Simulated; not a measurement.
# HoHgF4: a trial structure relaxed, part 3 of 3

Where does this trial cell of HoHgF4 go when cell and atoms are let free?

DFT PBE, scalar-relativistic, plane waves, PAW; 4f electrons in the core of a trivalent norm-conserving potential.

## 4. Final relaxation

The end of the coarse run is made exact in the group found at a tolerance of 0.06 Å and reduced to its primitive cell.

Input file input.yaml:

```yaml
crystal:
  lattice:
    - [0.0, 3.4249756374, 3.4249756374]
    - [3.4249756374, 0.0, 3.4249756374]
    - [3.4249756374, 3.4249756374, 0.0]
  atoms:
    - { symbol: Ho, position: [0.25, 0.25, 0.25] }
    - { symbol: Hg, position: [0.0, 0.0, 0.0] }
    - { symbol: F, position: [0.624116724, 0.624116724, 0.624116724] }
    - { symbol: F, position: [0.624116724, 0.624116724, 0.127649828] }
    - { symbol: F, position: [0.624116724, 0.127649828, 0.624116724] }
    - { symbol: F, position: [0.127649828, 0.624116724, 0.624116724] }
basis:
  ecutwfc: 690
kpoints:
  mp_grid: { grid: [10, 10, 10] }
hamiltonian:
  xc: pbe
  pseudopotentials:
    kind: paw
    paw: { Ho: "pseudopotentials/pbe/nc/lanthanide_3plus/Ho.nc.paw" }
scf:
  occupations: { method: gaussian, width: 0.1 }
output:
  forces: true
  stress: true
  eigenvalues: true
  write_density: true
  write_potential: true
  elf: true
  volumetric_format: npy
relax:
  adjacent_minimum: "off"
  f_tol: 0.01
  max_steps: 80
  cell: { stress_tol: 0.05 }
```

The run is started by

```console
dft run input.yaml --threads 1 --pin off --max-ram 2560MiB --backend cpu --events-out ev --progress --plain --runs-dir out
```

The log of the run:

```text
Warning: RAYON_NUM_THREADS=1 ignored (pool sized by the plan → 1); use --threads N
Ho: read from a norm-conserving record beside PAW files; such a site has no one-centre terms, and under a hybrid no exact exchange with its core (scaled_semilocal), whatever hamiltonian.pseudopotentials.frozen_core_exchange says
[... 10 set-up lines as earlier in the session ...]
Crystal: 6 atoms, lattice volume = 80.353 Å³
Basis set: ecut = 690 eV, 3287 PW (Γ), exchange–correlation on 90×90×90 points (8 copies of the dense FFT grid, shifted against one another)
Bands: 36, of which v1, the nominal top of the filled ones, is band 30 counted from 1 (29 counted from 0)
[... 1 set-up line as earlier in the session ...]
Space group: F-43m (ITA 216), of the structure as read, at distance tolerance 4.3e-5 Å
k-points: 47 of 1000 (time reversal used)
[... 6 set-up lines as earlier in the session ...]
Initial density: superposition of atomic densities (chi_scale 0.1, normalization cell, long waves kept (reshape's long-wave potential 0.01 eV rms))
[... 2 set-up lines as earlier in the session ...]
SCF iter   1: F=—  HF=-18262.124079 eV  |F-HF|=—  |Δ(HF+E_count)|=         —  Δρ=3.83e-1  dr2=1.58e2  ethr=3.10e-3  ⟨swp⟩=6.0  Hψ=6872  notcnv=0
preconditioner: auto → Kerker (q_TF=auto, 2.591 Å⁻¹)  [metal: Δε(μ)=0.023 eV  Ē_g=9.862 eV  σ=0.100 eV  W_gap=0.13  n_scr=14 (ndim 8)  ℏωp=27.2 eV  f_vac=0.000  D(μ)=9.18/eV (n_scr^D=136)]
SCF iter   2: F=—  HF=-18249.615728 eV  |F-HF|=—  |Δ(HF+E_count)|=    1.25e1  Δρ=9.83e-2  dr2=9.86e0  ethr=3.10e-3  ⟨swp⟩=4.7  Hψ=4072  notcnv=0  defer=8
SCF iter   3: F=—  HF=-18247.771032 eV  |F-HF|=—  |Δ(HF+E_count)|=    1.84e0  Δρ=4.59e-2  dr2=3.10e0  ethr=3.10e-3  ⟨swp⟩=2.8  Hψ=3087  notcnv=0  defer=26
SCF iter   4: F=—  HF=-18246.924826 eV  |F-HF|=—  |Δ(HF+E_count)|=   8.46e-1  Δρ=1.27e-2  dr2=2.96e-1  ethr=3.10e-3  ⟨swp⟩=2.4  Hψ=2544  notcnv=0  defer=51
SCF iter   5: F=—  HF=-18246.874771 eV  |F-HF|=—  |Δ(HF+E_count)|=   5.01e-2  Δρ=1.15e-2  dr2=4.81e-2  ethr=5.01e-4  ⟨swp⟩=1.6  Hψ=2154  notcnv=0  defer=51
SCF iter   6: F=—  HF=-18246.878014 eV  |F-HF|=—  |Δ(HF+E_count)|=   3.24e-3  Δρ=1.18e-2  dr2=6.47e-2  ethr=8.14e-5  ⟨swp⟩=2.0  Hψ=2827  notcnv=0  defer=51
SCF iter   7: F=—  HF=-18246.873800 eV  |F-HF|=—  |Δ(HF+E_count)|=   4.21e-3  Δρ=7.90e-3  dr2=3.24e-2  ethr=8.14e-5  ⟨swp⟩=1.0  Hψ=2068  notcnv=0  defer=51
SCF iter   8: F=—  HF=-18246.869746 eV  |F-HF|=—  |Δ(HF+E_count)|=   4.05e-3  Δρ=2.02e-3  dr2=2.51e-3  ethr=5.49e-5  ⟨swp⟩=1.0  Hψ=1641  notcnv=0  defer=51
SCF iter   9: F=—  HF=-18246.869459 eV  |F-HF|=—  |Δ(HF+E_count)|=   2.88e-4  Δρ=2.25e-4  dr2=7.24e-5  ethr=4.26e-6  ⟨swp⟩=1.7  Hψ=1847  notcnv=0  defer=51
SCF iter  10: F=—  HF=-18246.869556 eV  |F-HF|=—  |Δ(HF+E_count)|=   9.72e-5  Δρ=2.11e-4  dr2=2.75e-5  ethr=1.23e-7  ⟨swp⟩=2.2  Hψ=2728  notcnv=0  defer=51
SCF iter  11: F=—  HF=-18246.869553 eV  |F-HF|=—  |Δ(HF+E_count)|=   3.24e-6  Δρ=2.23e-5  dr2=5.54e-7  ethr=4.67e-8  ⟨swp⟩=1.0  Hψ=1641  notcnv=0  defer=51
SCF iter  12: F=-18246.869553 eV  HF=-18246.869553 eV  |F-HF|=1.27e-8  |Δ(HF+E_count)|=   7.98e-9  Δρ=5.24e-6  dr2=2.33e-8  ethr=1.69e-10  ⟨swp⟩=17.6  Hψ=14921  notcnv=0
SCF 1 converged in 12 iterations: F = -18246.869553 eV  dr2 = 2.33e-8
relax step   1: F+E_penalty+E_count = -18246.86955259 eV  Δ(F+E_penalty+E_count) = +0.000e0 eV  max|allowed force component| = 5.461e-3 eV/Å  Δτ_max = 0.0000 Å  P = -0.139 GPa  Ω = 80.353 Å³  (12 SCF iters, dr2 threshold 1.00e-7 eV, accepted)
Crystal: 6 atoms, lattice volume = 80.125 Å³
[... 2 set-up lines as earlier in the session ...]
iter 1 solved again at ethr=9.64e-7 eV; its pass at ethr=3.10e-3 eV (dr2=5.69e-4 eV) is discarded
SCF iter   1: F=—  HF=-18246.869591 eV  |F-HF|=—  |Δ(HF+E_count)|=         —  Δρ=6.28e-4  dr2=5.40e-4  ethr=9.64e-7  ⟨swp⟩=2.0  Hψ=7342  notcnv=0
preconditioner: auto → Kerker (q_TF=auto, 2.593 Å⁻¹)  [metal: Δε(μ)=0.001 eV  Ē_g=12.930 eV  σ=0.100 eV  W_gap=0.01  n_scr=14 (ndim 8)  ℏωp=29.0 eV  f_vac=0.000  D(μ)=12.26/eV (n_scr^D=180)]
SCF iter   2: F=—  HF=-18246.869532 eV  |F-HF|=—  |Δ(HF+E_count)|=   5.91e-5  Δρ=2.85e-4  dr2=1.19e-4  ethr=9.14e-7  ⟨swp⟩=1.0  Hψ=1692  notcnv=0
SCF iter   3: F=—  HF=-18246.869505 eV  |F-HF|=—  |Δ(HF+E_count)|=   2.62e-5  Δρ=9.85e-5  dr2=1.54e-5  ethr=2.02e-7  ⟨swp⟩=1.0  Hψ=1695  notcnv=0
SCF iter   4: F=—  HF=-18246.869604 eV  |F-HF|=—  |Δ(HF+E_count)|=   9.85e-5  Δρ=2.97e-5  dr2=5.96e-7  ethr=2.61e-8  ⟨swp⟩=2.3  Hψ=2582  notcnv=0
SCF iter   5: F=—  HF=-18246.869604 eV  |F-HF|=—  |Δ(HF+E_count)|=   1.33e-7  Δρ=8.14e-6  dr2=5.95e-8  ethr=1.01e-9  ⟨swp⟩=2.1  Hψ=2748  notcnv=0
SCF iter   6: F=-18246.869604 eV  HF=-18246.869604 eV  |F-HF|=2.79e-9  |Δ(HF+E_count)|=   4.07e-9  Δρ=2.19e-6  dr2=5.85e-9  ethr=8.21e-11  ⟨swp⟩=9.2  Hψ=11329  notcnv=0
SCF 2 converged in 6 iterations: F = -18246.869604 eV  dr2 = 5.85e-9
relax step   2: F+E_penalty+E_count = -18246.86960413 eV  Δ(F+E_penalty+E_count) = -5.154e-5 eV  max|allowed force component| = 2.645e-3 eV/Å  Δτ_max = 0.0010 Å  P = +0.093 GPa  Ω = 80.125 Å³  energy of the carried Pulay correction = +8.937e-6 eV  (6 SCF iters, dr2 threshold 4.84e-8 eV, accepted)
Crystal: 6 atoms, lattice volume = 80.216 Å³
iter 1 solved again at ethr=1.56e-7 eV; its pass at ethr=3.10e-3 eV (dr2=9.21e-5 eV) is discarded
SCF iter   1: F=—  HF=-18246.869542 eV  |F-HF|=—  |Δ(HF+E_count)|=         —  Δρ=2.53e-4  dr2=8.78e-5  ethr=1.56e-7  ⟨swp⟩=2.0  Hψ=7342  notcnv=0
preconditioner: auto → Kerker (q_TF=auto, 2.592 Å⁻¹)  [metal: Δε(μ)=0.007 eV  Ē_g=12.933 eV  σ=0.100 eV  W_gap=0.04  n_scr=14 (ndim 8)  ℏωp=29.0 eV  f_vac=0.000  D(μ)=12.18/eV (n_scr^D=180)]
SCF iter   2: F=—  HF=-18246.869544 eV  |F-HF|=—  |Δ(HF+E_count)|=   2.00e-6  Δρ=1.13e-4  dr2=1.90e-5  ethr=1.49e-7  ⟨swp⟩=1.0  Hψ=1692  notcnv=0
SCF iter   3: F=—  HF=-18246.869631 eV  |F-HF|=—  |Δ(HF+E_count)|=   8.65e-5  Δρ=4.08e-5  dr2=2.46e-6  ethr=3.21e-8  ⟨swp⟩=1.0  Hψ=1694  notcnv=0
SCF iter   4: F=—  HF=-18246.869630 eV  |F-HF|=—  |Δ(HF+E_count)|=   5.86e-7  Δρ=1.15e-5  dr2=8.25e-8  ethr=4.17e-9  ⟨swp⟩=2.5  Hψ=2691  notcnv=0
iter 5 did not close the SCF: its close was put off for the readings that it lacked (scf_convergence_deferred on its scf_iter line)
SCF iter   5: F=-18246.869630 eV  HF=-18246.869630 eV  |F-HF|=2.75e-9  |Δ(HF+E_count)|=   2.02e-8  Δρ=2.94e-6  dr2=6.98e-9  ethr=1.40e-10  ⟨swp⟩=2.4  Hψ=2933  notcnv=0
SCF iter   6: F=-18246.869630 eV  HF=-18246.869630 eV  |F-HF|=4.44e-10  |Δ(HF+E_count)|=  9.09e-11  Δρ=7.47e-7  dr2=8.69e-10  ethr=1.18e-11  ⟨swp⟩=6.7  Hψ=10760  notcnv=0
SCF 3 converged in 6 iterations: F = -18246.869630 eV  dr2 = 8.69e-10
relax step   3: F+E_penalty+E_count = -18246.86963019 eV  Δ(F+E_penalty+E_count) = -2.606e-5 eV  max|allowed force component| = 5.788e-5 eV/Å  Δτ_max = 0.0004 Å  P = +0.000 GPa  Ω = 80.216 Å³  energy of the carried Pulay correction = +5.380e-6 eV  (6 SCF iters, dr2 threshold 2.17e-8 eV, accepted)
[... 1 set-up line as earlier in the session ...]
iter 1 solved again at ethr=2.13e-7 eV; its pass at ethr=3.10e-3 eV (dr2=1.26e-4 eV) is discarded
SCF iter   1: F=—  HF=-18246.869522 eV  |F-HF|=—  |Δ(HF+E_count)|=         —  Δρ=4.13e-6  dr2=4.31e-9  ethr=2.13e-7  ⟨swp⟩=4.1  Hψ=11542  notcnv=0
eigensolver tolerance schedule: the retry pair's looser diagonalisation over-reported the residual by 29158.60 of it (diagonalisation noise at an unbounded share of the residual, at the tolerance the schedule requests for it); recorded, not acted on — ethr = c·dr2/N_el stays at c = 1.0e-1
preconditioner: auto → Kerker (q_TF=auto, 2.592 Å⁻¹)  [metal: Δε(μ)=0.006 eV  Ē_g=12.930 eV  σ=0.100 eV  W_gap=0.03  n_scr=14 (ndim 8)  ℏωp=29.0 eV  f_vac=0.000  D(μ)=12.21/eV (n_scr^D=180)]
SCF iter   2: F=—  HF=-18246.869625 eV  |F-HF|=—  |Δ(HF+E_count)|=   1.03e-4  Δρ=2.58e-6  dr2=2.43e-9  ethr=7.30e-12  ⟨swp⟩=4.1  Hψ=5429  notcnv=0
SCF iter   3: F=—  HF=-18246.869625 eV  |F-HF|=—  |Δ(HF+E_count)|=  1.31e-10  Δρ=1.64e-6  dr2=1.19e-9  ethr=4.11e-12  ⟨swp⟩=1.0  Hψ=1692  notcnv=0
SCF iter   4: F=—  HF=-18246.869625 eV  |F-HF|=—  |Δ(HF+E_count)|=  1.24e-10  Δρ=6.54e-7  dr2=1.18e-10  ethr=2.02e-12  ⟨swp⟩=2.4  Hψ=2274  notcnv=0
SCF iter   5: F=—  HF=-18246.869625 eV  |F-HF|=—  |Δ(HF+E_count)|=  7.28e-12  Δρ=8.50e-7  dr2=1.57e-10  ethr=1.00e-12  ⟨swp⟩=1.0  Hψ=1692  notcnv=0
SCF iter   6: F=—  HF=-18246.869625 eV  |F-HF|=—  |Δ(HF+E_count)|=  3.27e-11  Δρ=5.19e-7  dr2=6.84e-11  ethr=1.00e-12  ⟨swp⟩=1.0  Hψ=1692  notcnv=0
iter 7 did not close the SCF: its close was put off for the readings that it lacked (scf_convergence_deferred on its scf_iter line)
SCF iter   7: F=-18246.869625 eV  HF=-18246.869625 eV  |F-HF|=7.28e-12  |Δ(HF+E_count)|=  3.64e-12  Δρ=3.11e-7  dr2=2.58e-11  ethr=1.00e-12  ⟨swp⟩=1.0  Hψ=1692  notcnv=0
iter 8 did not close the SCF: its close was put off for the readings that it lacked (scf_convergence_deferred on its scf_iter line)
SCF iter   8: F=-18246.869625 eV  HF=-18246.869625 eV  |F-HF|=0.00e0  |Δ(HF+E_count)|=    0.00e0  Δρ=1.22e-7  dr2=4.19e-12  ethr=1.00e-12  ⟨swp⟩=1.0  Hψ=1692  notcnv=0
iter 9 did not close the SCF: its close was put off for the readings that it lacked (scf_convergence_deferred on its scf_iter line)
SCF iter   9: F=-18246.869625 eV  HF=-18246.869625 eV  |F-HF|=7.28e-12  |Δ(HF+E_count)|=    0.00e0  Δρ=5.26e-8  dr2=7.44e-13  ethr=1.00e-12  ⟨swp⟩=1.0  Hψ=1692  notcnv=0
iter 10 did not close the SCF: its close was put off for the readings that it lacked (scf_convergence_deferred on its scf_iter line)
SCF iter  10: F=-18246.869625 eV  HF=-18246.869625 eV  |F-HF|=0.00e0  |Δ(HF+E_count)|=    0.00e0  Δρ=3.40e-9  dr2=5.34e-15  ethr=1.00e-12  ⟨swp⟩=1.0  Hψ=1692  notcnv=0
SCF iter  11: F=-18246.869625 eV  HF=-18246.869625 eV  |F-HF|=0.00e0  |Δ(HF+E_count)|=    0.00e0  Δρ=1.52e-9  dr2=5.37e-16  ethr=1.00e-12  ⟨swp⟩=3.9  Hψ=5998  notcnv=0
SCF 4 converged in 11 iterations: F = -18246.869625 eV  dr2 = 5.37e-16
relax step   4: F+E_penalty+E_count = -18246.86962506 eV  Δ(F+E_penalty+E_count) = +5.137e-6 eV  max|allowed force component| = 6.500e-5 eV/Å  Δτ_max = 0.0000 Å  P = +0.000 GPa  Ω = 80.216 Å³  stress off target by 1.71e-4 GPa  SCF on the basis re-selected at this cell (its energy is not comparable with the rows above)  (11 SCF iters)
basis re-selected at this cell: Δ(F+E_penalty+E_count) = +5.137e-6 eV, ΔP = -0.000 GPa vs the last step (what re-selecting the basis moved, of the pressure what is left beyond the Pulay correction that the steps carried, after the strain that the cell walked since its last selection, with what the two solves' SCF thresholds leave and, on support functions, any second-order correction that the steps lacked; it is no measure of the basis error at this ecutwfc). This SCF's stress stands 1.71e-4 GPa from its target on what of the cell is left free (relax.cell.stress_tol is 5.00e-2 GPa) and its largest allowed force component is 6.50e-5 eV/Å (relax.f_tol is 1.00e-2 eV/Å): within both
SCF converged after 11 iterations
Free energy (F): -18246.869625 eV
Harris-Foulkes:  -18246.869625 eV  (|F-HF|=0.00e0)
Internal energy: -18246.808577 eV  (E = F + TS)
E sigma→0 (E₀):  -18246.839101 eV
Entropy (-TS):   -0.061048 eV (-10.175 meV/atom)
Fermi energy:    8.843675 eV
--- Per-component energies (eV) ---
  E_band       = -595.811940
  E_kinetic    = 1714.413113
  E_local      = -4979.780395  (includes V_loc(G=0)·N_el)
  E_nonlocal   = 381.985137
  E_hartree    = 1932.909286
  E_xc         = -838.869283
  E_vxc        = -872.183046  (∫ρ·V_xc dr)
  E_paw        = -10745.680561  (= ΣΔE_a)
  E_vpaw       = -706.066162  (= ΣTr[D̂ρ^β])
  E_aug_tail   = 0.000840  (compensation charges beyond the density's cutoff)
  E_ewald      = -5711.786715
  E_smearing   = -0.061048  (= −TS)
  E_closure    = 0.000000  (closes the sum)
  Σ components = -18246.869625   (vs F -18246.869625, Δ=0.00e0)
--- Forces (eV/Å), atoms counted from 1 ---
  atom   1  Ho     0.00000000    -0.00000000     0.00000000
  atom   2  Hg     0.00000000    -0.00000000     0.00000000
  atom   3  F      0.00006500     0.00006500     0.00006500
  atom   4  F     -0.00006500    -0.00006500     0.00006500
  atom   5  F     -0.00006500     0.00006500    -0.00006500
  atom   6  F      0.00006500    -0.00006500    -0.00006500
  max |Σ_I F_I| component: 1.20e-16 eV/Å
--- Stress (GPa, compression-positive) ---
        0.000171       0.000000      -0.000000
        0.000000       0.000171       0.000000
       -0.000000       0.000000       0.000171
  P = ⅓ Tr σ = 0.0002 GPa (0.002 kbar)
--- Band table (eV; the first three rows and the last of 47) ---
  k-point 0: bands = ["-104.8187", "-53.2712", "-53.2712", "-53.2712", "-40.6614", "-15.2740", "-15.2740", "-15.2740", "-12.6451", "-11.3321", "-11.3321", "-11.3321", "2.8693", "2.8693", "3.0687", "3.0687", "3.0687", "4.5549", "5.1870", "5.1870", "5.1870", "6.1699", "6.2305", "6.2305", "7.9395", "7.9395", "7.9395", "8.9009", "8.9009", "8.9009", "12.4092", "12.4092", "12.4092", "14.2412", "14.2412", "18.5193"]
  k-point 1: bands = ["-104.8187", "-53.2712", "-53.2712", "-53.2712", "-40.6613", "-15.2820", "-15.2742", "-15.2742", "-12.6144", "-11.3571", "-11.3332", "-11.3332", "2.8953", "2.8953", "3.0455", "3.0723", "3.0723", "4.5755", "5.0151", "5.2003", "5.2003", "6.2343", "6.2343", "6.5104", "7.8864", "7.8864", "7.9408", "8.8395", "8.8893", "8.8893", "12.2407", "12.4361", "12.4361", "14.1969", "14.1969", "17.6984"]
  k-point 2: bands = ["-104.8187", "-53.2713", "-53.2712", "-53.2712", "-40.6611", "-15.3023", "-15.2747", "-15.2747", "-12.5291", "-11.4282", "-11.3359", "-11.3359", "2.9596", "2.9596", "3.0078", "3.0839", "3.0839", "4.4922", "4.9618", "5.2436", "5.2436", "6.2548", "6.2548", "7.0633", "7.7239", "7.7239", "7.9444", "8.7065", "8.8642", "8.8642", "11.9332", "12.5097", "12.5097", "14.0762", "14.0762", "16.8971"]
  k-point 46: bands = ["-104.8187", "-53.2713", "-53.2713", "-53.2713", "-40.6605", "-15.3294", "-15.3007", "-15.2935", "-11.9800", "-11.9532", "-11.3480", "-11.3219", "2.9653", "3.1166", "3.1272", "3.1777", "3.3053", "4.1556", "5.1487", "5.7026", "5.8589", "6.5935", "6.6053", "6.7361", "6.7771", "7.3357", "7.5244", "8.5652", "8.5788", "8.9216", "12.0553", "13.1248", "13.3163", "13.6854", "14.3866", "14.9699"]
--- Relaxed structure (3 steps of the walk, 3 accepted, 1 SCFs on fresh bases) ---
  F+E_penalty+E_count = -18246.86962506 eV   max|allowed force component| = 6.500e-5 eV/Å   (the final SCF, on the basis selected at the relaxed cell)
  cell:  # Å, volume = 80.2157 Å³
    - [-4.538065716797634e-34, 3.4230228880433797, 3.4230228880433797]
    - [3.4230228880433797, -9.56974559928203e-34, 3.4230228880433797]
    - [3.4230228880433797, 3.4230228880433797, -1.1846739976482246e-33]
  atoms:
    - { symbol: Ho, position: [0.25, 0.25, 0.25] }
    - { symbol: Hg, position: [-3.956970381944154e-21, 6.594950636572593e-21, 1.31899012731559e-21] }
    - { symbol: F, position: [0.6241732870991329, 0.6241732870991329, 0.6241732870991329] }
    - { symbol: F, position: [0.6241732870991329, 0.6241732870991329, 0.12748013870260122] }
    - { symbol: F, position: [0.6241732870991329, 0.12748013870260122, 0.624173287099133] }
    - { symbol: F, position: [0.12748013870260122, 0.6241732870991329, 0.624173287099133] }
```

Run time: 2.3 min. Hardware: 1 thread of Intel Xeon at 2.70GHz, shared host; peak memory 0.54 GiB.

Step by step:

| step | E - E(step 1) (eV/cell) | largest force component (eV/Å) | pressure (GPa) | volume (Å³) |
| --- | --- | --- | --- | --- |
| 1 | 0.0000 | 0.0055 | -0.14 | 80.35 |
| 2 | -0.0001 | 0.0026 | 0.09 | 80.13 |
| 3 | -0.0001 | 0.0001 | 0.00 | 80.22 |
| 4 | -0.0001 | 0.0001 | 0.00 | 80.22 |

Step 1 is the start. Step 4 repeats the geometry before it on a plane-wave basis chosen anew for that cell, so its energy need not be comparable with the rows above.

Lengths and angles in the start's conventional setting:

|  | before | after | change |
| --- | --- | --- | --- |
| a (Å) | 6.850 | 6.846 | -0.1 % |
| b (Å) | 6.850 | 6.846 | -0.1 % |
| c (Å) | 6.850 | 6.846 | -0.1 % |
| volume (Å³/atom) | 13.39 | 13.37 | -0.2 % |
| shortest distance (Å) | 2.405 | 2.404 | 0.0 % |
| space group (0.01 Å) | F-43m | F-43m | same |

The run keeps the 24 symmetry operations of the start, so it could not have lowered the symmetry.

Axes a, b and c in the maps are those of this run's conventional cell (a, b, c = 6.846, 6.846, 6.846 Å).

Density in a lattice plane of the grid's cell (edges 6.85 and 6.85 Å, at 0.124 of the third edge), which holds F.

Ten even steps from '0' (0.07 e/Å³) to '9' (10.74 e/Å³):
```
100000000000002320000000
000000000000026961000000
000000000000026961000000
000000000000001210000000
000000100000000000000000
000000000000000000001210
000000000000000000016962
000000000000000000016962
000000000000100000002320
000000000001110000000000
002320000000100000000000
026961000000000000000000
026961000000000000000000
001210000000000000000000
000000000000000000100000
000000001210000000000000
000000016962000000000000
000000016962000000000000
100000002320000000000000
110000000000000000000001
```
Columns run along the first of these edges and rows up along the second, over one cell in 24 and 20 even steps from the bottom left corner. Atoms in the plane (fractional): F at (0.38, 0.12), F at (0.88, 0.62), F at (0.12, 0.38), F at (0.62, 0.88).

ELF in the same plane.

Values, 12 rows by 12 columns:
```
0.36 0.41 0.19 0.04 0.04 0.04 0.53 0.78 0.77 0.51 0.06 0.23
0.18 0.19 0.16 0.45 0.19 0.04 0.62 0.77 0.79 0.48 0.03 0.06
0.13 0.04 0.45 0.75 0.45 0.04 0.12 0.51 0.48 0.04 0.48 0.51
0.62 0.03 0.19 0.45 0.16 0.19 0.18 0.06 0.03 0.48 0.79 0.77
0.53 0.03 0.03 0.04 0.19 0.41 0.36 0.23 0.06 0.51 0.77 0.78
0.04 0.53 0.62 0.13 0.18 0.36 0.44 0.36 0.18 0.12 0.62 0.53
0.53 0.78 0.77 0.51 0.06 0.23 0.36 0.41 0.19 0.04 0.04 0.04
0.62 0.77 0.79 0.48 0.03 0.06 0.18 0.19 0.16 0.45 0.19 0.04
0.12 0.51 0.48 0.04 0.48 0.51 0.13 0.04 0.45 0.75 0.45 0.04
0.18 0.06 0.03 0.48 0.79 0.77 0.62 0.03 0.19 0.45 0.16 0.19
0.36 0.23 0.06 0.51 0.77 0.78 0.53 0.03 0.03 0.04 0.19 0.41
0.44 0.36 0.18 0.12 0.62 0.53 0.04 0.53 0.62 0.13 0.18 0.36
```
Columns run along the first of these edges and rows up along the second, over one cell in 12 and 12 even steps from the bottom left corner. Atoms in the plane (fractional): F at (0.38, 0.12), F at (0.88, 0.62), F at (0.12, 0.38), F at (0.62, 0.88).

Both are smooth fields of the valence electrons: close to the nuclei they are not physical.

Maxima of ELF outside the ion cores: 0.82 in the shell around F, 0.5 Å from F.

## 5. A further run, with the input changed

Input file input.yaml:

```yaml
crystal:
  lattice:
    - [0.0, 3.423022888, 3.423022888]
    - [3.423022888, 0.0, 3.423022888]
    - [3.423022888, 3.423022888, 0.0]
  atoms:
    - { symbol: Ho, position: [0.25, 0.25, 0.25] }
    - { symbol: Hg, position: [0.0, 0.0, 0.0] }
    - { symbol: F, position: [0.6241732871, 0.6241732871, 0.6241732871] }
    - { symbol: F, position: [0.6241732871, 0.6241732871, 0.1274801387] }
    - { symbol: F, position: [0.6241732871, 0.1274801387, 0.6241732871] }
    - { symbol: F, position: [0.1274801387, 0.6241732871, 0.6241732871] }
basis:
  ecutwfc: 690
kpoints:
  mp_grid: { grid: [12, 12, 12] }
hamiltonian:
  xc: pbe
  pseudopotentials:
    kind: paw
    paw: { Ho: "pseudopotentials/pbe/nc/lanthanide_3plus/Ho.nc.paw" }
  hubbard: { sites: [{ species: Ho, l: f, u_eff: 3.0 }], double_counting: fll }
scf:
  occupations: { method: gaussian, width: 0.1 }
output:
  forces: true
  eigenvalues: true
  stress: true
accuracy: high
```

The run is started by

```console
dft run input.yaml --threads 1 --pin off --max-ram 2560MiB --backend cpu --events-out ev --progress --plain --runs-dir out
```

The log of the run:

```text
Error: inconsistent input (hamiltonian.hubbard.sites[].l, hamiltonian.hubbard.sites[].shell): hamiltonian.hubbard: the Ho pseudopotential carries no l=3 pseudo-atomic shell — pick an l its table provides
```

It took 0.15 s on 1 thread of Intel Xeon at 2.70GHz, shared host; peak memory 0.087 GiB.

## 6. Reading the log

The program refused the input before any cycle. It says: «inconsistent input (hamiltonian.hubbard.sites[].l, hamiltonian.hubbard.sites[].shell): hamiltonian.hubbard: the Ho pseudopotential carries no l=3 pseudo-atomic shell — pick an l its table provides»

The suspect setting: hamiltonian.hubbard.sites is [{species: Ho, l: f, u_eff: 3.0}]. The Hubbard term names a species or shell that the system's potentials don't have.

Fix: delete hamiltonian.hubbard.sites.

## 7. What came out

This closing draws on all 3 parts. Changes of volume or cell count from the first structure of part 1.

| quantity | value |
| --- | --- |
| symmetry at the end (tolerance 0.05 Å) | space group F-43m (No. 216) |
| conventional cell | a = 6.846 Å, b = 6.846 Å, c = 6.846 Å, α = 90.00°, β = 90.00°, γ = 90.00° |
| volume | 13.37 Å³/atom |
| energy over the elements (uncorrected; H, N, O, F and Cl as molecules) | -1.61 eV/atom |
| gap on the mesh | none (metal) |

The space group F-43m (No. 216) is kept, and the volume per atom shrinks by 9.1 % from the first guess. A negative formation energy is needed for stability but isn't enough; other structures and compounds were not set against it here. No finished test with a distortion of lower symmetry is shown, so the end may be a saddle point. Spin-orbit coupling is left out for Hg, Ho. Spin polarisation is off in the runs that give these values; a magnetic solution could lie lower. The lanthanide's 4f electrons sit in the core of its potential, so it is trivalent by construction and shows no f bands or moments.
